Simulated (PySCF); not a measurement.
# CH2AsNO (SMILES C1=N[AsH]O1), step by step, part 4 of 4

PySCF 2.14.0.

**5. The vertical excitations at TD-M05-2X/6-311G(d) (sfX2C, spin of roots triplet) (run 4)**

The input, input.xyz:

```xyz
6
CH2AsNO
C      0.358039    -0.325767    -0.747702
N      0.196857     0.919758    -0.620497
As    -1.057947     0.566895     0.758603
O     -0.332880    -1.073066     0.103031
H      0.987917    -0.822826    -1.472971
H     -0.109985     0.671006     1.933436
```

The input, run.py:

```python
from pyscf import gto, dft, tdscf

mol = gto.Mole()
mol.atom = 'input.xyz'
mol.basis = '6-311g*'
mol.verbose = 4
mol.max_memory = 1860
mol.build()

mf = dft.RKS(mol)
mf.xc = 'm05-2x'
mf = mf.sfx2c1e()
mf.kernel()

e_final = mf.e_tot
print('E = %.10f Eh' % e_final)

td = mf.TDDFT()
td.nstates = 8
td.singlet = False
td.kernel()
td.analyze()
roots = td.e * 27.211386
```

Command:

```
$ OMP_NUM_THREADS=1 python run.py
```

Standard output:

```text
PySCF version 2.14.0

[INPUT] num. atoms = 6
[INPUT] num. electrons = 56
[INPUT] charge = 0
[INPUT] spin (= nelec alpha-beta = 2S) = 0
[INPUT] symmetry False subgroup None
[INPUT] Mole.unit = angstrom
[INPUT] Symbol           X                Y                Z      unit          X                Y                Z       unit  Magmom
[INPUT]  1 C      0.358039000000  -0.325767000000  -0.747702000000 AA    0.676595651913  -0.615610410421  -1.412952002790 Bohr   0.0
[INPUT]  2 N      0.196857000000   0.919758000000  -0.620497000000 AA    0.372005815704   1.738090720878  -1.172569391114 Bohr   0.0
[INPUT]  3 As    -1.057947000000   0.566895000000   0.758603000000 AA   -1.999230084305   1.071276291385   1.433551907273 Bohr   0.0
[INPUT]  4 O     -0.332880000000  -1.073066000000   0.103031000000 AA   -0.629052032345  -2.027800853583   0.194700372340 Bohr   0.0
[INPUT]  5 H      0.987917000000  -0.822826000000  -1.472971000000 AA    1.866892563802  -1.554915788171  -2.783511779427 Bohr   0.0
[INPUT]  6 H     -0.109985000000   0.671006000000   1.933436000000 AA   -0.207841527810   1.268017567940   3.653664519375 Bohr   0.0

nuclear repulsion = 262.300403371374
number of shells = 48
number of NR pGTOs = 187
number of NR cGTOs = 104
basis = 6-311g*
ecp = {}

******** <class 'pyscf.x2c.sfx2c1e.sfX2C1eRKS'> ********
method = sfX2C1eRKS
initial guess = minao
damping factor = 0
level_shift factor = 0
DIIS = <class 'pyscf.scf.diis.CDIIS'>
diis_start_cycle = 1
diis_space = 8
diis_damp = 0
SCF conv_tol = 1e-09
SCF conv_tol_grad = None
SCF max_cycles = 50
direct_scf = True
direct_scf_tol = 1e-13
XC library pyscf.dft.libxc version 7.0.0
    S. Lehtola, C. Steigemann, M. J.T. Oliveira, and M. A.L. Marques.,  SoftwareX 7, 1–5 (2018)
XC functionals = m05-2x
radial grids:
    Treutler-Ahlrichs [JCP 102, 346 (1995); DOI:10.1063/1.469408] (M4) radial grids

becke partition: Becke, JCP 88, 2547 (1988); DOI:10.1063/1.454033
pruning grids: <function nwchem_prune>
grids dens level: 3
symmetrized grids: False
atomic radii adjust function: <function treutler_atomic_radii_adjust>
small_rho_cutoff = 0

******** <class 'pyscf.x2c.sfx2c1e.SpinFreeX2CHelper'> ********
approx = 1e
xuncontract = 1
Set gradient conv threshold to 3.16228e-05
Initial guess from minao.
tot grids = 82144
init E= -2427.67536694654
  HOMO = -0.299439465764752  LUMO = -0.106207344782967  gap/eV = 5.25811
cycle= 1 E= -2427.07285531341  delta_E= 0.603  |g|= 0.701  |ddm|= 2.19
  HOMO = -0.267326925542517  LUMO = -0.04005025968205  gap/eV = 6.18451
cycle= 2 E= -2427.02788189901  delta_E= 0.045  |g|= 0.907  |ddm|= 0.941
  HOMO = -0.336953174284205  LUMO = -0.0406582150264239  gap/eV = 8.06260
cycle= 3 E= -2427.1644536831  delta_E= -0.137  |g|= 0.0736  |ddm|= 0.499
  HOMO = -0.338796262745737  LUMO = -0.0339030805113441  gap/eV = 8.29657
cycle= 4 E= -2427.16481296578  delta_E= -0.000359  |g|= 0.0602  |ddm|= 0.0781
  HOMO = -0.335705151663352  LUMO = -0.0335688972845218  gap/eV = 8.22155
cycle= 5 E= -2427.16550404922  delta_E= -0.000691  |g|= 0.0125  |ddm|= 0.0384
  HOMO = -0.337504807845218  LUMO = -0.0339514719195386  gap/eV = 8.26011
cycle= 6 E= -2427.16553693406  delta_E= -3.29e-05  |g|= 0.00271  |ddm|= 0.0103
  HOMO = -0.337114337783536  LUMO = -0.0339192876843486  gap/eV = 8.25036
cycle= 7 E= -2427.16553897821  delta_E= -2.04e-06  |g|= 0.000848  |ddm|= 0.0034
  HOMO = -0.337174398645785  LUMO = -0.0338586545222141  gap/eV = 8.25364
cycle= 8 E= -2427.16553925275  delta_E= -2.75e-07  |g|= 0.000285  |ddm|= 0.0012
  HOMO = -0.3372018114322  LUMO = -0.0338915722101616  gap/eV = 8.25349
cycle= 9 E= -2427.16553928864  delta_E= -3.59e-08  |g|= 0.000129  |ddm|= 0.000481
  HOMO = -0.337204836122377  LUMO = -0.0338869372504553  gap/eV = 8.25370
cycle= 10 E= -2427.16553929265  delta_E= -4.01e-09  |g|= 3.53e-05  |ddm|= 0.000134
  HOMO = -0.337203294778602  LUMO = -0.0338856108256032  gap/eV = 8.25369
cycle= 11 E= -2427.16553929349  delta_E= -8.39e-10  |g|= 8.34e-06  |ddm|= 7.86e-05
  HOMO = -0.3372037414018  LUMO = -0.0338862021469499  gap/eV = 8.25369
Extra cycle  E= -2427.16553929353  delta_E= -3.96e-11  |g|= 7.68e-06  |ddm|= 1.76e-05
converged SCF energy = -2427.16553929353
E = -2427.1655392935 Eh

******** <class 'pyscf.tdscf.rks.TDDFT'> for <class 'pyscf.x2c.sfx2c1e.sfX2C1eRKS'> ********
nstates = 8 triplet
deg_eia_thresh = 1.000e-03
wfnsym = None
conv_tol = 1e-05
eigh lindep = 1e-12
eigh level_shift = 0
eigh max_cycle = 100

Excitation energies (eV)
[3.61004679 4.36560041 4.58269595 4.99315509 5.36587453 5.86910683
 6.20446776 6.48477081]

** Triplet excitation energies and oscillator strengths **
      26 -> 29        0.30510
      28 -> 29        0.62123
      26 -> 29       -0.28149
      27 -> 29        0.60140
      28 -> 29        0.19285
      26 -> 29       -0.55673
      27 -> 29       -0.34445
      28 -> 29        0.22955
      27 -> 30       -0.46550
      27 -> 31        0.33917
      27 -> 32        0.33555
      28 -> 30        0.10973
      28 -> 31       -0.12540
      26 -> 31       -0.10364
      26 -> 32       -0.11540
      27 -> 31        0.11509
      27 -> 32        0.10280
      28 -> 30       -0.56435
      28 -> 31        0.19798
      28 -> 32        0.26276
      25 -> 29       -0.20236
      26 -> 30        0.36363
      27 -> 30       -0.11495
      28 -> 30        0.27096
      28 -> 31        0.42828
      28 -> 32        0.15113
      25 -> 29        0.53897
      26 -> 30        0.27129
      27 -> 30       -0.17126
      27 -> 31       -0.26419
      25 -> 29       -0.34573
      25 -> 30        0.11250
      26 -> 30        0.33025
      27 -> 30       -0.14362
      27 -> 31       -0.19191
      28 -> 30       -0.14287
      28 -> 31       -0.37007

** Transition electric dipole moments (AU) **
state          X           Y           Z        Dip. S.      Osc.
  1         0.0000      0.0000      0.0000      0.0000      0.0000
  2         0.0000      0.0000      0.0000      0.0000      0.0000
  3         0.0000      0.0000      0.0000      0.0000      0.0000
  4         0.0000      0.0000      0.0000      0.0000      0.0000
  5         0.0000      0.0000      0.0000      0.0000      0.0000
  6         0.0000      0.0000      0.0000      0.0000      0.0000
  7         0.0000      0.0000      0.0000      0.0000      0.0000
  8         0.0000      0.0000      0.0000      0.0000      0.0000

** Transition velocity dipole moments (imaginary part, AU) **
state          X           Y           Z        Dip. S.      Osc.
  1        -0.0000     -0.0000     -0.0000      0.0000      0.0000
  2        -0.0000     -0.0000     -0.0000      0.0000      0.0000
  3        -0.0000     -0.0000     -0.0000      0.0000      0.0000
  4        -0.0000     -0.0000     -0.0000      0.0000      0.0000
  5        -0.0000     -0.0000     -0.0000      0.0000      0.0000
  6        -0.0000     -0.0000     -0.0000      0.0000      0.0000
  7        -0.0000     -0.0000     -0.0000      0.0000      0.0000
  8        -0.0000     -0.0000     -0.0000      0.0000      0.0000

** Transition magnetic dipole moments (imaginary part, AU) **
state          X           Y           Z
  1        -0.0000     -0.0000     -0.0000
  2        -0.0000     -0.0000     -0.0000
  3        -0.0000     -0.0000     -0.0000
  4        -0.0000     -0.0000     -0.0000
  5        -0.0000     -0.0000     -0.0000
  6        -0.0000     -0.0000     -0.0000
  7        -0.0000     -0.0000     -0.0000
  8        -0.0000     -0.0000     -0.0000
```

It took 13 min on 1 thread of Arm Neoverse V1, shared host; peak memory 0.88 GiB.

The roots found:

```csv
excited state,energy (eV)
1,3.610
2,4.366
3,4.583
4,4.993
5,5.366
6,5.869
7,6.204
8,6.485
```

**6. Summary of results**

The summary covers parts 1 to 4.

| quantity | value |
| --- | --- |
| run 1, HF/pc-1: total energy at the end | -2402.32403 Eh |
| run 1, HF/pc-1: dipole moment | 1.46 D |
| run 1, HF/pc-1: HOMO energy | -10.79 eV |
| run 1, HF/pc-1: LUMO energy | 1.54 eV |
| run 1, HF/pc-1: HOMO–LUMO gap | 12.33 eV |
| run 2, HF/pc-1: lowest harmonic wavenumber | 439 cm⁻¹ |
| run 2, HF/pc-1: highest harmonic wavenumber | 3353 cm⁻¹ |
| run 2, HF/pc-1: zero-point energy | 92.0 kJ/mol |
| run 2, HF/pc-1: ideal-gas entropy at 298.15 K (symmetry number 1 as used) | 67.4 cal/(mol K) |
| run 3, CCSD(T)/def2-SVP: total energy | -2402.81435 Eh |
| run 3, CCSD(T)/def2-SVP: dipole moment (Hartree–Fock density) | 1.48 D |
| run 3, CCSD(T)/def2-SVP: HOMO energy (Hartree–Fock orbitals) | -10.70 eV |
| run 3, CCSD(T)/def2-SVP: LUMO energy (Hartree–Fock orbitals) | 1.74 eV |
| run 3, CCSD(T)/def2-SVP: HOMO–LUMO gap (Hartree–Fock orbitals) | 12.43 eV |
| run 3, CCSD(T)/def2-SVP: correlation energy (12 core orbitals frozen) | -737.7 mEh |
| run 3, CCSD(T)/def2-SVP: (T) correction | -25.96 mEh |
| run 3, CCSD(T)/def2-SVP: T1 diagnostic | 0.016 |
| run 4, TD-M05-2X/6-311G*: ground-state or mean-field energy | -2427.16554 Eh |
| run 4, TD-M05-2X/6-311G*: dipole moment (M05-2X Kohn–Sham density) | 1.43 D |
| run 4, TD-M05-2X/6-311G*: HOMO energy (M05-2X Kohn–Sham orbitals) | -9.18 eV |
| run 4, TD-M05-2X/6-311G*: LUMO energy (M05-2X Kohn–Sham orbitals) | -0.92 eV |
| run 4, TD-M05-2X/6-311G*: HOMO–LUMO gap (M05-2X Kohn–Sham orbitals) | 8.25 eV |
| run 4, TD-M05-2X/6-311G*: lowest triplet excitation energy | 3.61 eV |

What this shows: The optimisation (run 1, HF/pc-1) took 8 steps and changed the energy by -1.909 eV. Mulliken charges (run 1, HF/pc-1) run from -0.72 on O4 to +0.58 on As3; they depend strongly on the basis. All 12 modes (run 2, HF/pc-1) are real, so the shape is a minimum at this level. Mulliken charges (run 2, HF/pc-1) run from -0.72 on O4 to +0.58 on As3. Mulliken charges (run 3, CCSD(T)/def2-SVP) of the mean-field density run from -0.64 on O4 to +0.74 on As3; they depend strongly on the basis. The triples (run 3, CCSD(T)/def2-SVP) make up 3.5 % of the correlation energy.
